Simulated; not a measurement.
# Dy3Br: from a guess to a relaxed structure

Where does this trial cell of Dy3Br go when cell and atoms are let free?

Program: an electronic-structure code. Level of theory: DFT PBE, scalar-relativistic, plane waves, PAW; 4f electrons in the core of a trivalent norm-conserving potential. These are calculated values, not measurements.

### Step 1. The structure to begin with

The structure is orthorhombic, space group Cmmm (No. 65). Conventional cell: a = 3.829 Å, b = 5.362 Å, c = 10.957 Å, α = 90.00°, β = 90.00°, γ = 90.00°. Dy (site symmetry mm2) is surrounded by 6 Dy at 3.29 to 3.31 Å and 2 Br at 3.37 Å. Dy (site symmetry mmm) is surrounded by 8 Dy at 3.29 to 3.31 Å. Br (site symmetry mmm) is surrounded by 4 Br at 3.29 Å and 4 Dy at 3.37 Å.

Structure file:

```cif
data_structure
_symmetry_space_group_name_H-M 'P 1'
_symmetry_Int_Tables_number 1
_cell_length_a 3.2945
_cell_length_b 3.2945
_cell_length_c 10.9569
_cell_angle_alpha 90.000
_cell_angle_beta 90.000
_cell_angle_gamma 108.941
_cell_volume 112.48
loop_
_atom_site_label
_atom_site_type_symbol
_atom_site_fract_x
_atom_site_fract_y
_atom_site_fract_z
_atom_site_occupancy
Dy1 Dy 0.50000 0.50000 0.74671 1
Dy2 Dy 0.00000 0.00000 0.50000 1
Dy3 Dy 0.50000 0.50000 0.25329 1
Br1 Br 0.00000 0.00000 0.00000 1
```

The cell is invented: species swapped into a database cell of Fe3Cu (Cmmm, No. 65), with Dy on the Fe sites and Br on the Cu sites. Its size is a rough estimate.

### Step 2. Probe: one point on a coarse mesh

input.yaml

```yaml
crystal:
  lattice:
    - [1.91447661, -2.6810903, 0.0]
    - [1.91447661, 2.6810903, 0.0]
    - [0.0, 0.0, 10.95685896]
  atoms:
    - { symbol: Dy, position: [0.5, 0.5, 0.74670601] }
    - { symbol: Dy, position: [0.0, 0.0, 0.5] }
    - { symbol: Dy, position: [0.5, 0.5, 0.25329399] }
    - { symbol: Br, position: [0.0, 0.0, 0.0] }
basis:
  ecutwfc: 630
kpoints:
  mp_grid: { grid: [6, 6, 2] }
hamiltonian:
  xc: pbe
  pseudopotentials:
    kind: paw
    paw: { Dy: "pseudopotentials/pbe/nc/lanthanide_3plus/Dy.nc.paw" }
scf:
  occupations: { method: gaussian, width: 0.1 }
  lower_state_search: "off"
output:
  forces: true
  stress: true
  eigenvalues: true
```

Started as:

```bash
$ dft run input.yaml --threads 1 --pin off --max-ram 2560MiB --backend cpu --events-out ev --progress --plain --runs-dir out
```

What it wrote, cut to the lines that bear on the results:

```text
[...]
SCF converged after 12 iterations
Free energy (F): -6327.498176 eV
[...]
E sigma→0 (E₀):  -6327.478276 eV
Entropy (-TS):   -0.039800 eV (-9.950 meV/atom)
Fermi energy:    10.470790 eV
[...]
--- Forces (eV/Å), atoms counted from 1 ---
  atom   1  Dy     0.00000000     0.00000000     1.04396508
  atom   2  Dy     0.00000000     0.00000000     0.00000000
  atom   3  Dy     0.00000000     0.00000000    -1.04396508
  atom   4  Br     0.00000000     0.00000000     0.00000000
[...]
--- Stress (GPa, compression-positive) ---
        4.680376       0.000000       0.000000
        0.000000      10.570234       0.000000
        0.000000       0.000000      -4.679873
  P = ⅓ Tr σ = 3.5236 GPa (35.236 kbar)
--- Band table (eV; the first three rows and the last of 26) ---
  k-point 0: bands = ["-37.4275", "-37.4257", "-36.7748", "-13.4642", "-13.3269", "-12.9102", "-12.8918", "-12.7465", "-12.7464", "-12.5385", "-12.2951", "-12.1318", "-5.6745", "4.6390", "5.6150", "7.7532", "7.9065", "8.5762", "9.4537", "10.4558", "10.8855", "11.4537", "11.8263", "11.9792"]
[...]
```

Wall time 11 s (1 thread of Arm Neoverse V1, shared host); peak memory 0.38 GiB.

Read-out: pressure 3.5 GPa, largest force 1.04 eV/Å, gap on this mesh none (metal). A cheap, loose relaxation comes first.

(Continued in part 2 of 3.)
